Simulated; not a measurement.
# GaP: spectra, masses and deformation potentials, part 3 of 3

Aim: levels on a fine mesh, and what follows from them: optical spectra of independent particles, band edges or the Fermi surface. Runs: cell and atoms relaxed (PAW); reference run (PAW); unstrained (PAW); all lengths changed by -0.5 % (PAW); all lengths changed by +0.5 % (PAW); z strained by -0.5 %, x and y held (PAW); z strained by +0.5 %, x and y held (PAW); equal xy, yz and zx engineering shears of -0.5 % (PAW); equal xy, yz and zx engineering shears of +0.5 % (PAW); atom 1 moved by (0.010, 0.010, 0.010) Å (PAW); atom 1 moved by (-0.010, -0.010, -0.010) Å (PAW).

DFT LDA. Earlier steps stand in the parts before.

## 7. All lengths changed by +0.5 %, PAW

Contents of input.yaml:

```yaml
crystal:
  lattice:
    - [0.0, 2.70914500419, 2.70914500419]
    - [2.70914500419, 0.0, 2.70914500419]
    - [2.70914500419, 2.70914500419, 0.0]
  atoms:
    - { symbol: Ga, position: [0.0, 0.0, 0.0] }
    - { symbol: P, position: [0.75, 0.75, 0.75] }
kpoints:
  mp_grid: { grid: [8, 8, 8] }
scf:
  occupations: { method: fixed }
  convergence: { dr2_threshold: 1.0e-10 }
hamiltonian:
  xc: lda
  pseudopotentials: { kind: paw }
output:
  forces: true
  stress: true
  eigenstates:
    kpoints:
      - [0.0, 0.0, 0.0]
      - [0.0, 0.429059699, 0.429059699]
      - [0.429059699, 0.0, 0.429059699]
      - [0.429059699, 0.429059699, 0.0]
      - [0.0, -0.5, 0.0]
      - [-0.5, 0.0, 0.0]
      - [0.0, 0.0, -0.5]
      - [-0.5, -0.5, -0.5]
      - [0.5, 0.5, 0.0]
      - [0.5, 0.0, 0.5]
      - [0.0, 0.5, 0.5]
  eigenvalues: true
```

Command:

```bash
dft run input.yaml --threads 1 --pin off --max-ram 3072MiB --backend cpu --events-out ev --progress --plain --runs-dir out
```

The program printed (excerpt; [...] marks lines left out):

```text
[...]
Pseudopotentials: kind: paw
Pseudopotential: Ga, paw, valence charge 13, recommended cutoff 420 eV (normal), Ga.paw
Pseudopotential: P, paw, valence charge 5, recommended cutoff 420 eV (normal), P.paw
Functional definition: SPW92
[...]
Crystal: 2 atoms, lattice volume = 39.767 Å³
Basis set: ecut = 420 eV, 749 PW (Γ)
Bands: 13, of which v1, the nominal top of the filled ones, is band 9 counted from 1 (8 counted from 0)
[...]
  atom   2  P      0.00000000    -0.00000000    -0.00000000
[...]
--- Stress (GPa, compression-positive) ---
       -1.310977       0.000000      -0.000000
        0.000000      -1.310977       0.000000
       -0.000000       0.000000      -1.310977
  P = ⅓ Tr σ = -1.3110 GPa (-13.110 kbar)
--- Band table (eV; the first three rows and the last of 29) ---
  k-point 0: bands = ["-7.6474", "-7.6474", "-7.6474", "-7.5437", "-7.5437", "-5.5869", "7.0675", "7.0675", "7.0675", "8.8234", "10.8492", "10.8492", "10.8492"]
[...]
```

It took 2.2 s on 1 thread of Arm Neoverse V2, shared host; peak memory 0.28 GiB.

Gap on the 8×8×8 mesh: 1.4615 eV.

## 8. Z strained by -0.5 %, x and y held, PAW

Edit input.yaml of step 7 so:

```diff
@@ -2,5 +2,5 @@
   lattice:
-    - [0.0, 2.70914500419, 2.70914500419]
-    - [2.70914500419, 0.0, 2.70914500419]
-    - [2.70914500419, 2.70914500419, 0.0]
+    - [0.0, 2.69566667083, 2.68218833748]
+    - [2.69566667083, 0.0, 2.68218833748]
+    - [2.69566667083, 2.69566667083, 0.0]
   atoms:
```

Command:

```bash
dft run input.yaml --threads 1 --pin off --max-ram 3072MiB --backend cpu --events-out ev --progress --plain --runs-dir out
```

The program printed (excerpt; [...] marks lines left out):

```text
[...]
[... 4 set-up lines as earlier in the session ...]
[...]
Crystal: 2 atoms, lattice volume = 38.981 Å³
Basis set: ecut = 420 eV, 749 PW (Γ)
Bands: 13, of which v1, the nominal top of the filled ones, is band 9 counted from 1 (8 counted from 0)
[...]
  atom   2  P      0.00000000     0.00000000     0.00000000
[...]
--- Stress (GPa, compression-positive) ---
        0.319721       0.000000       0.000000
        0.000000       0.319721       0.000000
       -0.000000       0.000000       0.709809
  P = ⅓ Tr σ = 0.4498 GPa (4.498 kbar)
--- Band table (eV; the first three rows and the last of 59) ---
  k-point 0: bands = ["-7.4271", "-7.4271", "-7.4257", "-7.3167", "-7.3163", "-5.4824", "7.3174", "7.3174", "7.3464", "9.2497", "11.0952", "11.1061", "11.1061"]
[...]
```

Wall time 3.6 s (1 thread of Arm Neoverse V2, shared host); peak memory 0.31 GiB.

Gap on the 8×8×8 mesh: 1.3769 eV.

## 9. Z strained by +0.5 %, x and y held, PAW

Edit input.yaml of step 8 so:

```diff
@@ -2,4 +2,4 @@
   lattice:
-    - [0.0, 2.69566667083, 2.68218833748]
-    - [2.69566667083, 0.0, 2.68218833748]
+    - [0.0, 2.69566667083, 2.70914500419]
+    - [2.69566667083, 0.0, 2.70914500419]
     - [2.69566667083, 2.69566667083, 0.0]
```

Command:

```bash
dft run input.yaml --threads 1 --pin off --max-ram 3072MiB --backend cpu --events-out ev --progress --plain --runs-dir out
```

The program printed (excerpt; [...] marks lines left out):

```text
[...]
[... 4 set-up lines as earlier in the session ...]
[...]
Crystal: 2 atoms, lattice volume = 39.373 Å³
Basis set: ecut = 420 eV, 749 PW (Γ)
Bands: 13, of which v1, the nominal top of the filled ones, is band 9 counted from 1 (8 counted from 0)
[...]
  atom   2  P      0.00000000    -0.00000000    -0.00000000
[...]
--- Stress (GPa, compression-positive) ---
       -0.319908       0.000000      -0.000000
        0.000000      -0.319908       0.000000
        0.000000       0.000000      -0.715137
  P = ⅓ Tr σ = -0.4517 GPa (-4.517 kbar)
--- Band table (eV; the first three rows and the last of 59) ---
  k-point 0: bands = ["-7.5384", "-7.5370", "-7.5370", "-7.4308", "-7.4304", "-5.5349", "7.1770", "7.2061", "7.2061", "9.0353", "10.9716", "10.9716", "10.9825"]
[...]
```

It took 3.7 s on 1 thread of Arm Neoverse V2, shared host; peak memory 0.31 GiB.

Gap on the 8×8×8 mesh: 1.4196 eV.

## 10. Equal xy, yz and zx engineering shears of -0.5 %, PAW

Edit input.yaml of step 9 so:

```diff
@@ -2,5 +2,5 @@
   lattice:
-    - [0.0, 2.69566667083, 2.70914500419]
-    - [2.69566667083, 0.0, 2.70914500419]
-    - [2.69566667083, 2.69566667083, 0.0]
+    - [-0.01347833335, 2.68892750416, 2.68892750416]
+    - [2.68892750416, -0.01347833335, 2.68892750416]
+    - [2.68892750416, 2.68892750416, -0.01347833335]
   atoms:
@@ -32,2 +32,4 @@
       - [0.0, 0.5, 0.5]
-  eigenvalues: true
+relax:
+  f_tol: 0.002
+  max_steps: 30
```

Command:

```bash
dft run input.yaml --threads 1 --pin off --max-ram 3072MiB --backend cpu --events-out ev --progress --plain --runs-dir out
```

The program printed (excerpt; [...] marks lines left out):

```text
[...]
[... 4 set-up lines as earlier in the session ...]
[...]
Crystal: 2 atoms, lattice volume = 39.176 Å³
Basis set: ecut = 420 eV, 749 PW (Γ)
Bands: 13, of which v1, the nominal top of the filled ones, is band 9 counted from 1 (8 counted from 0)
[...]
  k-point 0: bands = ["-7.4822", "-7.4820", "-7.4820", "-7.3735", "-7.3735", "-5.5086", "7.2416", "7.2416", "7.3018", "9.1392", "11.0090", "11.0090", "11.1025"]
[...]
--- Relaxed structure (3 steps of the walk, 3 accepted, 0 SCFs on fresh bases) ---
  F+E_penalty+E_count = -4433.76490420 eV   max|allowed force component| = 1.446e-4 eV/Å
  atoms:
    - { symbol: Ga, position: [0.0003609718324190225, 0.0003609718324190224, 0.0003609718324190227] }
    - { symbol: P, position: [0.7496390281675809, 0.7496390281675809, 0.7496390281675809] }
```

Wall time 8.3 s (1 thread of Arm Neoverse V2, shared host); peak memory 0.33 GiB.

Gap on the 8×8×8 mesh: 1.3825 eV.

## 11. Equal xy, yz and zx engineering shears of +0.5 %, PAW

Edit input.yaml of step 10 so:

```diff
@@ -2,5 +2,5 @@
   lattice:
-    - [-0.01347833335, 2.68892750416, 2.68892750416]
-    - [2.68892750416, -0.01347833335, 2.68892750416]
-    - [2.68892750416, 2.68892750416, -0.01347833335]
+    - [0.01347833335, 2.70240583751, 2.70240583751]
+    - [2.70240583751, 0.01347833335, 2.70240583751]
+    - [2.70240583751, 2.70240583751, 0.01347833335]
   atoms:
```

Command:

```bash
dft run input.yaml --threads 1 --pin off --max-ram 3072MiB --backend cpu --events-out ev --progress --plain --runs-dir out
```

The program printed (excerpt; [...] marks lines left out):

```text
[...]
[... 4 set-up lines as earlier in the session ...]
[...]
Crystal: 2 atoms, lattice volume = 39.176 Å³
Basis set: ecut = 420 eV, 749 PW (Γ)
Bands: 13, of which v1, the nominal top of the filled ones, is band 9 counted from 1 (8 counted from 0)
[...]
  k-point 0: bands = ["-7.4821", "-7.4821", "-7.4819", "-7.3735", "-7.3735", "-5.5086", "7.2204", "7.2823", "7.2823", "9.1390", "10.9830", "11.0689", "11.0689"]
[...]
--- Relaxed structure (3 steps of the walk, 3 accepted, 0 SCFs on fresh bases) ---
  F+E_penalty+E_count = -4433.76490268 eV   max|allowed force component| = 1.378e-4 eV/Å
  atoms:
    - { symbol: Ga, position: [-0.0003532396293118494, -0.0003532396293118494, -0.0003532396293118495] }
    - { symbol: P, position: [0.750353239629312, 0.750353239629312, 0.750353239629312] }
```

Run time: 9.2 s. Hardware: 1 thread of Arm Neoverse V2, shared host; peak memory 0.33 GiB.

Gap on the 8×8×8 mesh: 1.4021 eV.

## 12. Atom 1 moved by (0.010, 0.010, 0.010) Å, PAW

Edit input.yaml of step 11 so:

```diff
@@ -2,7 +2,7 @@
   lattice:
-    - [0.01347833335, 2.70240583751, 2.70240583751]
-    - [2.70240583751, 0.01347833335, 2.70240583751]
-    - [2.70240583751, 2.70240583751, 0.01347833335]
+    - [0.0, 2.69566667083, 2.69566667083]
+    - [2.69566667083, 0.0, 2.69566667083]
+    - [2.69566667083, 2.69566667083, 0.0]
   atoms:
-    - { symbol: Ga, position: [0.0, 0.0, 0.0] }
+    - { symbol: Ga, position: [0.001854828735, 0.001854828735, 0.001854828735] }
     - { symbol: P, position: [0.75, 0.75, 0.75] }
@@ -32,4 +32,2 @@
       - [0.0, 0.5, 0.5]
-relax:
-  f_tol: 0.002
-  max_steps: 30
+  eigenvalues: true
```

Command:

```bash
dft run input.yaml --threads 1 --pin off --max-ram 3072MiB --backend cpu --events-out ev --progress --plain --runs-dir out
```

The program printed (excerpt; [...] marks lines left out):

```text
[...]
[... 4 set-up lines as earlier in the session ...]
[...]
Crystal: 2 atoms, lattice volume = 39.177 Å³
Basis set: ecut = 420 eV, 749 PW (Γ)
Bands: 13, of which v1, the nominal top of the filled ones, is band 9 counted from 1 (8 counted from 0)
[...]
  atom   2  P      0.10176271     0.10176271     0.10176271
[...]
--- Stress (GPa, compression-positive) ---
        0.004864      -0.320899      -0.320899
       -0.320899       0.004864      -0.320899
       -0.320899      -0.320899       0.004864
  P = ⅓ Tr σ = 0.0049 GPa (0.049 kbar)
--- Band table (eV; the first three rows and the last of 65) ---
  k-point 0: bands = ["-7.4847", "-7.4847", "-7.4797", "-7.3744", "-7.3744", "-5.5087", "7.2299", "7.2299", "7.3234", "9.1421", "11.0041", "11.0561", "11.0561"]
[...]
```

It took 4 s on 1 thread of Arm Neoverse V2, shared host; peak memory 0.32 GiB.

Gap on the 8×8×8 mesh: 1.3653 eV.

## 13. Atom 1 moved by (-0.010, -0.010, -0.010) Å, PAW

Edit input.yaml of step 12 so:

```diff
@@ -6,3 +6,3 @@
   atoms:
-    - { symbol: Ga, position: [0.001854828735, 0.001854828735, 0.001854828735] }
+    - { symbol: Ga, position: [-0.001854828735, -0.001854828735, -0.001854828735] }
     - { symbol: P, position: [0.75, 0.75, 0.75] }
```

Command:

```bash
dft run input.yaml --threads 1 --pin off --max-ram 3072MiB --backend cpu --events-out ev --progress --plain --runs-dir out
```

The program printed (excerpt; [...] marks lines left out):

```text
[...]
[... 4 set-up lines as earlier in the session ...]
[...]
Crystal: 2 atoms, lattice volume = 39.177 Å³
Basis set: ecut = 420 eV, 749 PW (Γ)
Bands: 13, of which v1, the nominal top of the filled ones, is band 9 counted from 1 (8 counted from 0)
[...]
  atom   2  P     -0.10826951    -0.10826951    -0.10826951
[...]
--- Stress (GPa, compression-positive) ---
        0.005445       0.340680       0.340680
        0.340680       0.005445       0.340680
        0.340680       0.340680       0.005445
  P = ⅓ Tr σ = 0.0054 GPa (0.054 kbar)
--- Band table (eV; the first three rows and the last of 65) ---
  k-point 0: bands = ["-7.4870", "-7.4811", "-7.4811", "-7.3744", "-7.3744", "-5.5087", "7.1978", "7.2928", "7.2928", "9.1421", "11.0202", "11.0202", "11.0759"]
[...]
```

Wall time 4.1 s (1 thread of Arm Neoverse V2, shared host); peak memory 0.31 GiB.

Gap on the 8×8×8 mesh: 1.3958 eV.

## 14. Side by side

| run | mesh | gap (eV) | direct gap (eV) | ε∞ (xx) |
| --- | --- | --- | --- | --- |
| reference run, PAW | 12×12×12 | 1.385 | 1.881 | 11.34 |

Deformation potentials: slopes of each set's centre against the top valence set, and in brackets the rate at which a degenerate set splits.

```
             point        side  bands  level (eV)  d/d ln V (eV)  d/d εzz (eV)  d/d shear (eV)  d/d move (eV/Å)
                 Γ     valence      3        0.00           0.00   0.00 (5.82)    0.00 (12.22)      0.00 (5.44)
                 Γ  conduction      1        1.88          -8.37         -8.37           -0.02             0.00
(0.00, 0.43, 0.43)     valence      2       -2.74           3.52   1.19 (0.91)    0.00 (12.54)      0.00 (1.61)
(0.00, 0.43, 0.43)  conduction      1        1.38           1.80         -1.13            0.00             0.00
(0.43, 0.43, 0.00)     valence      2       -2.74           3.52          8.19    0.00 (12.54)      0.00 (1.61)
(0.43, 0.43, 0.00)  conduction      1        1.38           1.80          7.65            0.00             0.00
                 L     valence      2       -1.18           1.53   1.53 (8.54)    -2.56 (6.74)      0.14 (5.21)
                 L  conduction      1        1.60          -3.10         -3.10           -5.15             0.62
                 L     valence      2       -1.18           1.53   1.53 (8.54)            7.67            -0.42
                 L  conduction      1        1.60          -3.10         -3.10           15.44            -1.86
                 X     valence      2       -2.82           3.61          8.38    0.00 (12.62)      0.00 (1.59)
                 X  conduction      1        1.43           2.08          6.87            0.01             0.01
                 X     valence      2       -2.82           3.61   1.23 (0.69)    0.00 (12.62)      0.00 (1.59)
                 X  conduction      1        1.43           2.08         -0.31            0.01             0.01
```

## 15. Summary of results

The summary covers parts 1 to 3.

```
                                                     quantity                value
                                                    gap (PAW)              1.38 eV
                                             least direct gap              1.88 eV
                                              ε∞ (xx, yy, zz)  11.34, 11.34, 11.34
                            strongest local maximum of Im εxx               4.4 eV
                            peak of the loss function along x              16.0 eV
volume deformation potential of the gap to (0.00, 0.43, 0.43)              1.80 eV
```

The gap is 1.38 eV, indirect; absorption without phonons starts at 1.88 eV. It is a Kohn-Sham gap, and the spectra are not shifted. Against the measured gap of GaP, 2.34 eV (indirect; 10 K; quoted in “Stacking defects in GaP nanowires: Electronic structure and optical properties”, 2018, arxiv:1810.01194), the calculated 1.38 eV is off by -40.8 %. The calculation has no temperature and no spin-orbit coupling. The spectra hold no excitons and no local fields. The gap to (0.00, 0.43, 0.43) widens as the cell expands, by 18 meV for each per cent of volume. Cautions: frozen-core PAW files fitted under PBE, their cores solved anew for the functional of the run; no spin-orbit coupling on heavy atoms; semilocal gaps are low, and what follows the gap (onsets, screening, light masses) shifts with it; filled d bands lie too high at this level, so their transitions start too early.
